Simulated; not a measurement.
# SiO₂ with one O vacancy: a line through an energy map

Aim: follow the energy of SiO₂ with one O vacancy (17 atoms in the cell, cell charge +2) along one coordinate, shift of O14 across the path, along a normal, with the other held at path of O14 from its site (0) to the vacancy (1), 2.635 Å = 0.000.

Program: an electronic-structure code. Level of theory: DFT PBE+D3(BJ), scalar-relativistic, plane waves, PAW. These are calculated values, not measurements.

34 further runs of the same task are left out: 34 set aside as unsound or not needed.

## (1) Starting point

It takes space group P3_221 (No. 154, trigonal). The conventional cell has a = 4.915 Å, b = 4.915 Å, c = 5.421 Å, α = 90.00°, β = 90.00°, γ = 120.00°. Si (site symmetry 2) is surrounded by 4 O at 1.62 to 1.63 Å. O (site symmetry 1) has 2 Si at 1.62 to 1.63 Å as nearest neighbours.

Structure file:

```
Si O
1.0
     4.91478    0.00000    0.00000
    -2.45739    4.25633    0.00000
     0.00000    0.00000    5.42103
Si O
3 6
Direct
  0.46604 0.00000 0.66667
  0.00000 0.46604 0.33333
  0.53396 0.53396 0.00000
  0.27409 0.41005 0.22034
  0.58995 0.86404 0.88700
  0.13596 0.72591 0.55367
  0.41005 0.27409 0.77966
  0.86404 0.58995 0.11300
  0.72591 0.13596 0.44633
```


## (2) The scan

Atoms count from 1 in the order of the input.

An atom moved over a plane that holds its own site and a neighbouring vacancy.

First coordinate, path of O14 from its site (0) to the vacancy (1), 2.635 Å: 11 values from −0.125 to 1.125. Second coordinate, shift of O14 across the path, along a normal: 9 values from −0.500 Å.

Nothing else is relaxed (all other atoms held at the sites of the perfect crystal). Points are written as (first, second).

## (3) Grid point (0.000, −0.500 Å)

Input file input.yaml:

```yaml
crystal:
  lattice:
    - [-2.4573906087, 4.2563253884, 0.0]
    - [0.0, 0.0, 5.4210324304]
    - [7.3721718262, 4.2563253883, 0.0]
  atoms:
    - { symbol: Si, position: [0.7669799462, 0.6666666667, 0.2330200538] }
    - { symbol: Si, position: [0.2669799462, 0.6666666667, 0.7330200538] }
    - { symbol: Si, position: [0.9660401075, 0.3333333333, 0.5] }
    - { symbol: Si, position: [0.4660401075, 0.3333333333, 0.0] }
    - { symbol: Si, position: [0.2669799462, 0.0, 0.2669799462] }
    - { symbol: Si, position: [0.7669799462, 0.0, 0.7669799462] }
    - { symbol: O, position: [0.2730030153, 0.2203350802, 0.1370425925] }
    - { symbol: O, position: [0.7730030153, 0.2203350802, 0.6370425925] }
    - { symbol: O, position: [0.0690623811, 0.8870017469, 0.7949771961] }
    - { symbol: O, position: [0.6579346037, 0.5536684135, 0.0679802114] }
    - { symbol: O, position: [0.1579346037, 0.5536684135, 0.5679802114] }
    - { symbol: O, position: [0.0690623811, 0.7796649198, 0.2050228039] }
    - { symbol: O, position: [0.5690623811, 0.7796649198, 0.7050228039] }
    - { symbol: O, position: [0.1440038716, 0.1642133066, 0.3838376692] }
    - { symbol: O, position: [0.6579346037, 0.1129982531, 0.9320197886] }
    - { symbol: O, position: [0.7730030153, 0.4463315865, 0.3629574075] }
    - { symbol: O, position: [0.2730030153, 0.4463315865, 0.8629574075] }
total_charge: 2
basis:
  ecutwfc: 420
kpoints:
  mp_grid: { grid: [4, 4, 2] }
hamiltonian:
  xc: pbe
  pseudopotentials: { kind: paw, paw: { folder: soft_1 } }
  dispersion: d3bj
scf:
  occupations: { method: gaussian, width: 0.05 }
output:
  forces: true
  stress: true
  eigenvalues: true
```

Command:

```bash
$ dft run input.yaml --threads 4 --pin off --max-ram 8192MiB --backend cpu --events-out ev --progress --plain --runs-dir out
```

Standard output, cut to the lines that bear on the results:

```text
Warning: RAYON_NUM_THREADS=4 ignored (pool sized by the plan → 4); use --threads N
[...]
Pseudopotentials: kind: paw
Pseudopotential: Si, paw, valence charge 4, recommended cutoff 420 eV (normal), <dir>
Pseudopotential: O, paw, valence charge 6, recommended cutoff 420 eV (normal), <dir>
Functional definition: PBE
[...]
Crystal: 17 atoms, lattice volume = 226.804 Å³
Basis set: ecut = 420 eV, 4427 PW (Γ), exchange–correlation on 72×80×120 points (8 copies of the dense FFT grid, shifted against one another)
Bands: 61, of which v1, the nominal top of the filled ones, is band 44 counted from 1 (43 counted from 0)
Symmetry: 1 space group operations
Space group: P1 (ITA 1), of the structure as read, at distance tolerance 6.1e-5 Å
[...]
Entropy (-TS):   -0.016882 eV (-0.993 meV/atom)
Fermi energy:    2.259675 eV
[...]
--- Forces (eV/Å), atoms counted from 1 ---
  atom   1  Si    -1.09102933     0.48457832    -2.68700548
  atom   2  Si     0.17147997    -0.09056837    -0.22862008
  atom   3  Si     1.43455574     0.80163715     1.45284727
  atom   4  Si    -0.84278441    -0.96289777    -0.65591199
  atom   5  Si    -4.89738265    -2.22682535    -1.87319628
  atom   6  Si     0.09939243     0.18405454    -0.06468701
  atom   7  O     -1.80309132     0.49041896    -0.61063225
  atom   8  O     -0.86170854    -0.02877241    -0.17086233
[...]
--- Stress (GPa, compression-positive) ---
       10.408689       0.934705       2.411889
        0.934700       3.211637       1.053908
        2.411888       1.053924       4.574998
  P = ⅓ Tr σ = 6.0651 GPa (60.651 kbar)
--- Band table (eV; the first three rows and the last of 20) ---
[...]
```

It took 6.5 s on 4 threads of Arm Neoverse V2, shared host; peak memory 0.65 GiB.

## (4) Grid point (0.000, −0.375 Å)

input.yaml, as its differences from that of step 3:

```diff
@@ -19,3 +19,3 @@
     - { symbol: O, position: [0.5690623811, 0.7796649198, 0.7050228039] }
-    - { symbol: O, position: [0.1440038716, 0.1642133066, 0.3838376692] }
+    - { symbol: O, position: [0.1474865546, 0.1514095433, 0.3958831991] }
     - { symbol: O, position: [0.6579346037, 0.1129982531, 0.9320197886] }
```

Command:

```bash
$ dft run input.yaml --threads 4 --pin off --max-ram 8192MiB --backend cpu --events-out ev --progress --plain --runs-dir out
```

Standard output, cut to the lines that bear on the results:

```text
Warning: RAYON_NUM_THREADS=4 ignored (pool sized by the plan → 4); use --threads N
[...]
[... 4 set-up lines as earlier in the session ...]
[...]
Crystal: 17 atoms, lattice volume = 226.804 Å³
[...]
  atom   5  Si    -3.60757156    -2.34291334    -0.68966755
  atom   6  Si     0.04065377     0.14765159    -0.00756948
  atom   7  O     -0.95280004     0.61120466    -0.70699757
  atom   8  O     -0.70361048    -0.05580087    -0.14446109
[...]
--- Stress (GPa, compression-positive) ---
        8.728155       0.927938       1.593105
        0.927934       2.996691       1.296537
        1.593102       1.296554       3.665832
  P = ⅓ Tr σ = 5.1302 GPa (51.302 kbar)
--- Band table (eV; the first three rows and the last of 20) ---
[...]
```

It took 7 s on 4 threads of Arm Neoverse V2, shared host; peak memory 0.65 GiB.

## (5) Point (0.000, −0.250 Å)

input.yaml, as its differences from that of step 4:

```diff
@@ -19,3 +19,3 @@
     - { symbol: O, position: [0.5690623811, 0.7796649198, 0.7050228039] }
-    - { symbol: O, position: [0.1474865546, 0.1514095433, 0.3958831991] }
+    - { symbol: O, position: [0.1509692377, 0.1386057799, 0.4079287289] }
     - { symbol: O, position: [0.6579346037, 0.1129982531, 0.9320197886] }
@@ -38 +38,5 @@
   eigenvalues: true
+  write_density: true
+  write_potential: true
+  elf: true
+  volumetric_format: npy
```

Command:

```bash
$ dft run input.yaml --threads 4 --pin off --max-ram 8192MiB --backend cpu --events-out ev --progress --plain --runs-dir out
```

Standard output:

```text
[... 41 lines left out ...]
SCF 1 converged in 15 iterations: F = -10081.320911 eV  dr2 = 3.11e-8
SCF converged after 15 iterations
Free energy (F): -10081.320911 eV
Harris-Foulkes:  -10081.320911 eV  (|F-HF|=1.83e-8)
Internal energy: -10081.303791 eV  (E = F + TS)
E sigma→0 (E₀):  -10081.312351 eV
Entropy (-TS):   -0.017121 eV (-1.007 meV/atom)
Fermi energy:    2.262142 eV
--- Per-component energies (eV) ---
  E_band       = -417.218411
  E_kinetic    = 2122.960561
  E_local      = -5628.027021  (includes V_loc(G=0)·N_el)
  E_nonlocal   = 702.364992
  E_hartree    = 2077.463999
  E_xc         = -1111.399880
  E_vxc        = -1272.315187  (∫ρ·V_xc dr)
  E_paw        = -4867.706615  (= ΣΔE_a)
  E_vpaw       = -497.139665  (= ΣTr[D̂ρ^β])
  E_aug_tail   = 0.009055  (compensation charges beyond the density's cutoff)
  E_ewald      = -3374.559259
  E_disp       = -2.409623  (pairwise vdW)
  E_smearing   = -0.017121  (= −TS)
  E_closure    = 0.000000  (closes the sum)
  E_deformation_potential = 22.871867  (in the stress; not in F)
  Σ components = -10081.320911   (vs F -10081.320911, Δ=0.00e0)
--- Forces (eV/Å), atoms counted from 1 ---
  atom   1  Si    -1.04655438     0.47275619    -2.60361157
  atom   2  Si     0.07776805    -0.17110987    -0.21392174
  atom   3  Si     1.59992747     0.87878726     1.38064262
  atom   4  Si    -1.08188435    -0.94080296    -0.53465388
  atom   5  Si    -2.03302315    -2.26557817     0.36436344
  atom   6  Si    -0.01610033     0.11544291     0.03118267
  atom   7  O     -0.28705567     0.69852041    -0.79173458
  atom   8  O     -0.54002456    -0.09263881    -0.10879780
  atom   9  O      0.02140487     0.15101241     0.04050059
  atom  10  O      0.63250272     0.74564043     1.34930764
  atom  11  O     -0.21770216    -0.19153543    -0.10979987
  atom  12  O      0.13898408     0.28523477     0.30526033
  atom  13  O     -0.19351715     0.03085783     0.07813505
  atom  14  O      2.32677502     1.42544023    -0.57779119
  atom  15  O      0.48943258     0.18906549     0.26078525
  atom  16  O     -0.14800667    -1.48115719     1.21272331
  atom  17  O      0.27704313     0.15004299    -0.08259910
  max |Σ_I F_I| component: 3.05e-5 eV/Å
--- Stress (GPa, compression-positive) ---
        6.671052       0.795923       0.615458
        0.795920       2.789332       1.435388
        0.615453       1.435406       2.856186
  P = ⅓ Tr σ = 4.1055 GPa (41.055 kbar)
--- Band table (eV; the first three rows and the last of 20) ---
  k-point 0: bands = ["-17.4282", "-16.5611", "-16.5245", "-16.1700", "-16.0742", "-15.5081", "-15.2992", "-15.0151", "-14.9918", "-14.7108", "-14.7004", "-6.4705", "-6.0632", "-5.5925", "-5.1851", "-3.9462", "-3.7637", "-3.2442", "-2.9626", "-2.8217", "-2.7459", "-2.2440", "-1.4794", "-1.2750", "-1.0056", "-0.7837", "-0.5621", "-0.3287", "-0.2410", "-0.0120", "0.0607", "0.1489", "0.3959", "0.5657", "0.7488", "0.8607", "0.9486", "1.2233", "1.3684", "1.4198", "1.4978", "1.6792", "1.9396", "2.0741", "2.2379", "6.9710", "8.8145", "9.1240", "9.5638", "11.1381", "11.4312", "11.6089", "11.8372", "12.0298", "12.4153", "12.8614", "12.9621", "13.2348", "13.3327", "13.4511", "13.7389"]
  k-point 1: bands = ["-17.4003", "-16.7673", "-16.3625", "-16.2115", "-15.9655", "-15.5121", "-15.2990", "-15.1057", "-14.9506", "-14.7109", "-14.7014", "-6.3500", "-6.0152", "-5.6178", "-5.4853", "-3.8463", "-3.4626", "-3.3012", "-3.0915", "-2.7931", "-2.7418", "-2.3778", "-1.5049", "-1.3398", "-0.9647", "-0.8089", "-0.4107", "-0.3063", "-0.2690", "-0.0854", "0.2081", "0.2680", "0.3319", "0.5698", "0.6971", "0.7635", "0.9614", "1.1429", "1.2636", "1.4847", "1.5046", "1.7568", "1.9562", "2.0785", "2.2443", "6.9655", "8.5382", "9.5022", "10.1475", "10.2737", "11.4055", "11.6301", "11.7295", "12.0673", "12.3147", "12.6195", "12.9602", "13.0346", "13.4761", "13.7267", "13.9987"]
  k-point 2: bands = ["-17.3368", "-16.7360", "-16.4393", "-16.2785", "-15.9119", "-15.5588", "-15.4586", "-15.0039", "-14.8442", "-14.7163", "-14.6975", "-6.8284", "-5.8669", "-5.3504", "-5.0204", "-4.2291", "-3.6498", "-3.3447", "-3.0001", "-2.7882", "-2.6350", "-2.3250", "-1.5579", "-1.2820", "-1.0165", "-0.7500", "-0.5463", "-0.3091", "-0.1893", "0.0025", "0.1143", "0.2209", "0.3458", "0.5173", "0.7084", "0.8153", "0.9780", "1.1592", "1.2666", "1.4213", "1.5206", "1.7119", "2.0153", "2.1636", "2.2781", "6.7406", "9.0451", "9.3515", "9.9089", "11.1697", "11.4705", "11.6169", "11.7992", "11.9626", "12.2186", "12.6703", "12.8331", "12.9970", "13.2279", "13.4841", "13.6108"]
  k-point 19: bands = ["-17.1778", "-16.8716", "-16.3928", "-15.9552", "-15.8339", "-15.7061", "-15.6681", "-15.0423", "-14.9837", "-14.7704", "-14.7006", "-6.8072", "-5.8692", "-5.2445", "-4.7384", "-4.2742", "-3.8494", "-3.3222", "-3.0414", "-2.9472", "-2.5895", "-2.4316", "-1.9366", "-1.1449", "-0.9170", "-0.6580", "-0.4783", "-0.3995", "-0.2060", "0.0610", "0.2434", "0.3213", "0.3678", "0.5812", "0.8050", "0.8447", "0.9272", "1.0336", "1.4363", "1.4844", "1.6814", "1.7486", "1.9568", "2.0039", "2.6412", "6.1563", "8.9043", "9.4608", "11.0710", "11.3001", "11.5857", "11.8445", "12.0236", "12.3906", "12.4684", "12.5269", "12.7699", "12.8131", "12.8994", "13.3362", "13.4940"]
```

Run time: 10 s. Hardware: 4 threads of Arm Neoverse V2, shared host; peak memory 0.67 GiB.

Density in a lattice plane of the grid's cell (edges 5.42 and 8.51 Å, at 0.267 of the third edge), which holds Si and O.

Values in e/Å³, 12 rows by 8 columns:
```
0.03 0.03 0.19 2.07 2.49 0.24 0.04 0.04
0.11 0.03 0.17 3.46 4.57 0.59 0.23 0.29
0.11 0.02 0.04 0.26 0.55 0.19 0.27 0.37
0.03 0.01 0.01 0.08 0.43 0.53 0.21 0.12
0.01 0.02 0.03 0.20 1.78 1.47 0.16 0.03
0.10 0.31 0.16 0.13 0.61 0.49 0.06 0.02
0.46 2.10 0.61 0.07 0.04 0.04 0.02 0.06
0.39 0.93 0.27 0.03 0.01 0.02 0.08 0.19
0.14 0.48 0.39 0.08 0.02 0.06 0.29 0.41
0.33 2.45 6.02 0.51 0.03 0.06 0.25 0.27
0.11 1.30 3.27 0.44 0.05 0.02 0.04 0.04
0.02 0.11 0.25 0.26 0.17 0.04 0.01 0.01
```
Columns run along the first of these edges and rows up along the second, over one cell in 8 and 12 even steps from the bottom left corner. Atoms in the plane (fractional): Si at (0.67, 0.73), Si at (0.00, 0.27), O at (0.22, 0.14), O at (0.45, 0.86).

ELF in the same plane.

Values, 12 rows by 8 columns:
```
0.03 0.02 0.34 0.80 0.79 0.50 0.04 0.14
0.35 0.01 0.53 0.79 0.71 0.65 0.23 0.49
0.28 0.02 0.12 0.49 0.56 0.23 0.18 0.41
0.05 0.00 0.01 0.11 0.56 0.51 0.11 0.13
0.01 0.04 0.03 0.50 0.82 0.79 0.27 0.02
0.42 0.68 0.33 0.18 0.78 0.78 0.24 0.01
0.70 0.79 0.76 0.08 0.12 0.12 0.01 0.14
0.39 0.73 0.42 0.04 0.00 0.03 0.21 0.27
0.37 0.36 0.44 0.25 0.01 0.19 0.51 0.48
0.35 0.81 0.66 0.75 0.02 0.14 0.47 0.37
0.23 0.80 0.78 0.57 0.04 0.01 0.10 0.05
0.02 0.27 0.29 0.21 0.40 0.08 0.00 0.00
```
Columns run along the first of these edges and rows up along the second, over one cell in 8 and 12 even steps from the bottom left corner. Atoms in the plane (fractional): Si at (0.67, 0.73), Si at (0.00, 0.27), O at (0.22, 0.14), O at (0.45, 0.86).

Both are smooth fields of the valence electrons: close to the nuclei they are not physical.

The highest ELF values outside the cores: 0.91 on the Si–Si line, 1.1 Å from Si; 0.87 beside O, off the lines to its neighbours, 0.6 Å from O; 0.87 on the O–Si line, 0.7 Å from O.

## (6) The run at (0.000, −0.125 Å)

input.yaml, as its differences from that of step 5:

```diff
@@ -19,3 +19,3 @@
     - { symbol: O, position: [0.5690623811, 0.7796649198, 0.7050228039] }
-    - { symbol: O, position: [0.1509692377, 0.1386057799, 0.4079287289] }
+    - { symbol: O, position: [0.1544519207, 0.1258020165, 0.4199742588] }
     - { symbol: O, position: [0.6579346037, 0.1129982531, 0.9320197886] }
```

Command:

```bash
$ dft run input.yaml --threads 4 --pin off --max-ram 8192MiB --backend cpu --events-out ev --progress --plain --runs-dir out
```

Standard output, cut to the lines that bear on the results:

```text
[...]
SCF converged after 15 iterations
Free energy (F): -10081.569332 eV
[...]
E sigma→0 (E₀):  -10081.560931 eV
Entropy (-TS):   -0.016804 eV (-0.988 meV/atom)
Fermi energy:    2.269860 eV
[...]
--- Forces (eV/Å), atoms counted from 1 ---
  atom   1  Si    -1.01720080     0.44332657    -2.54667037
  atom   2  Si     0.03998308    -0.19504702    -0.19593625
  atom   3  Si     1.42251352     1.00582150     1.12900694
[...]
  atom   5  Si    -0.43007187    -2.01739893     1.15165926
  atom   6  Si    -0.06089397     0.08908343     0.04960808
  atom   7  O      0.23254851     0.75774301    -0.86172252
  atom   8  O     -0.38626116    -0.13623280    -0.06671595
[...]
--- Stress (GPa, compression-positive) ---
        4.445980       0.553457      -0.365649
        0.553454       2.551232       1.530606
       -0.365652       1.530625       2.164001
  P = ⅓ Tr σ = 3.0537 GPa (30.537 kbar)
--- Band table (eV; the first three rows and the last of 20) ---
[...]
```

Wall time 9.6 s (4 threads of Arm Neoverse V2, shared host); peak memory 0.67 GiB.

Density in a lattice plane of the grid's cell (edges 5.42 and 8.51 Å, at 0.267 of the third edge), which holds Si and O.

Ten even steps from ' ' (0.01 e/Å³) to '@' (7.54 e/Å³):
```
            ......              
          ..--**++..            
          ..++@@##::            
            ..--::..            
                                
                                
                  ..            
                ..::..          
                ::--..          
                  ..            
  ..::..                        
  ::::..                        
  ....                          
                                
                                
    ..----..                    
  ..--%%@@--                    
    ::****::                    
      ....                      
                                
```
Columns run along the first of these edges and rows up along the second, over one cell in 16 and 20 even steps from the bottom left corner. Atoms in the plane (fractional): Si at (0.67, 0.73), Si at (0.00, 0.27), O at (0.22, 0.14), O at (0.45, 0.86).

ELF in the same plane.

Values, 12 rows by 8 columns:
```
0.03 0.02 0.35 0.80 0.79 0.50 0.04 0.14
0.35 0.01 0.53 0.79 0.71 0.65 0.23 0.49
0.28 0.02 0.12 0.49 0.56 0.23 0.18 0.41
0.04 0.00 0.01 0.11 0.56 0.51 0.11 0.13
0.01 0.08 0.03 0.48 0.82 0.79 0.27 0.02
0.56 0.76 0.37 0.18 0.78 0.78 0.22 0.02
0.73 0.79 0.73 0.07 0.14 0.12 0.01 0.15
0.41 0.69 0.30 0.03 0.00 0.03 0.21 0.25
0.37 0.40 0.49 0.28 0.01 0.19 0.51 0.48
0.35 0.81 0.66 0.75 0.02 0.14 0.47 0.37
0.23 0.80 0.78 0.57 0.04 0.01 0.10 0.05
0.02 0.26 0.29 0.21 0.40 0.08 0.00 0.00
```
Columns run along the first of these edges and rows up along the second, over one cell in 8 and 12 even steps from the bottom left corner. Atoms in the plane (fractional): Si at (0.67, 0.73), Si at (0.00, 0.27), O at (0.22, 0.14), O at (0.45, 0.86).

Both are smooth fields of the valence electrons: close to the nuclei they are not physical.

Outside the cores ELF peaks at 0.91 on the Si–Si line, 1.1 Å from Si; 0.87 beside O, off the lines to its neighbours, 0.6 Å from O; 0.87 on the O–Si line, 0.7 Å from O.

(Continued in part 2 of 3.)
